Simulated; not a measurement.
Geometry optimisation, DFT PBE, scalar-relativistic, plane waves, PAW.

Input:

```yaml
crystal:
  lattice:
    - [0.0, 4.1674, 4.1674]
    - [4.1674, 0.0, 4.1674]
    - [4.1674, 4.1674, 0.0]
  atoms:
    - { symbol: Mg, position: [0.0, 0.0, 0.0] }
    - { symbol: O, position: [0.25, 0.25, 0.25] }
    - { symbol: Mg, position: [0.0, 0.0, 0.5] }
    - { symbol: O, position: [0.25, 0.25, 0.75] }
    - { symbol: Mg, position: [0.0, 0.5, 0.0] }
    - { symbol: O, position: [0.25, 0.75, 0.25] }
    - { symbol: Mg, position: [0.0, 0.5, 0.5] }
    - { symbol: O, position: [0.25, 0.75, 0.75] }
    - { symbol: Mg, position: [0.5, 0.0, 0.0] }
    - { symbol: O, position: [0.75, 0.25, 0.25] }
    - { symbol: Mg, position: [0.5, 0.0, 0.5] }
    - { symbol: O, position: [0.75, 0.25, 0.75] }
    - { symbol: Mg, position: [0.5, 0.5, 0.0] }
    - { symbol: O, position: [0.75, 0.75, 0.25] }
    - { symbol: Mg, position: [0.5, 0.5, 0.5] }
    - { symbol: O, position: [0.75, 0.75, 0.75] }
    - { symbol: In, position: [0.61684561, 1.134194, 1.12692827], spin: 1.0 }
magnetization:
  spin_polarized: true
basis:
  ecutwfc: 420.0
kpoints:
  mp_grid: { grid: [3, 3, 3] }
hamiltonian:
  xc: pbe
  pseudopotentials: { kind: paw, paw: { folder: soft_1 } }
scf:
  occupations: { method: gaussian, width: 0.05 }
  lower_state_search: "off"
relax:
  f_tol: 0.03
  max_steps: 60
  adjacent_minimum: "off"
```

Launched with:

```bash
$ dft run input.yaml --threads 4 --pin off --max-ram 10240MiB --backend cpu --events-out ev --progress --plain --runs-dir out
```

Task: Where does it end, and by what steps?

Result: The run converged. The force dipped under the threshold on the way, but the program's further checks kept it going. Limits of this set-up: coarse k mesh, a small cell, in which the defect meets its images, a typed lattice constant that wasn't relaxed here. After 26 steps the energy has fallen by 20.976 eV; In17 moved furthest, 1.63 Å. The start is strongly strained (largest force component 13 eV/Å), so its close contacts needn't be bonds. Parted: Mg1–O4 (2.08 → 3.48 Å), Mg1–O10 (2.08 → 3.48 Å), Mg1–O12 (2.08 → 3.48 Å), O2–In17 (1.77 → 3.49 Å). Joined: Mg1–O2 (3.61 → 1.89 Å), O4–In17 (3.42 → 2.11 Å).

```tsv
step	energy less start (eV)	largest force component (eV/Å)	accepted
0	0.0000	13.468	yes
1	-13.5518	5.316	yes
2	-18.4919	0.412	yes
3	-18.5723	0.269	yes
4	-18.6047	0.093	yes
5	-18.6064	0.022	yes
6	-18.6064	0.022	yes
7	-18.6068	0.025	yes
8	-18.6079	0.023	yes
9	-18.6080	0.019	yes
10	-18.6091	0.057	yes
11	-18.6163	0.200	yes
12	-18.6654	0.254	yes
13	-18.6883	0.262	yes
14	-18.7822	0.184	yes
15	-18.8087	0.439	yes
16	-18.8902	0.291	yes
17	-18.9716	0.456	yes
18	-19.2628	0.756	yes
19	-19.3648	2.124	yes
20	-19.9268	1.290	yes
21	-20.3229	0.692	yes
22	-20.6176	0.497	yes
23	-20.8046	0.879	yes
24	-20.9673	0.195	yes
25	-20.9757	0.034	yes
26	-20.9761	0.005	yes
```

```xyz
17
Lattice="0.0000 4.1674 4.1674 4.1674 0.0000 4.1674 4.1674 4.1674 0.0000" Properties=species:S:1:pos:R:3
Mg -0.877 0.878 -1.002
O 2.202 1.966 2.077
Mg 2.208 1.961 -0.006
O 4.216 4.120 2.307
Mg 2.072 -0.303 1.946
O 4.246 2.162 4.122
Mg 4.471 2.097 1.946
O 6.174 4.090 4.122
Mg 0.119 1.961 2.083
O 2.432 4.120 4.090
Mg 2.208 4.049 2.083
O 4.216 5.904 4.091
Mg 2.071 2.097 4.346
O 4.246 4.090 6.049
Mg 4.289 4.047 4.164
O 6.436 6.067 6.311
In 8.701 7.970 8.576
```

Whether the end is a true minimum wasn't checked by a vibrational analysis.

Time of the run: 9.3 min on 4 threads of Arm Neoverse V1 (shared host), peak memory 1.3 GiB.
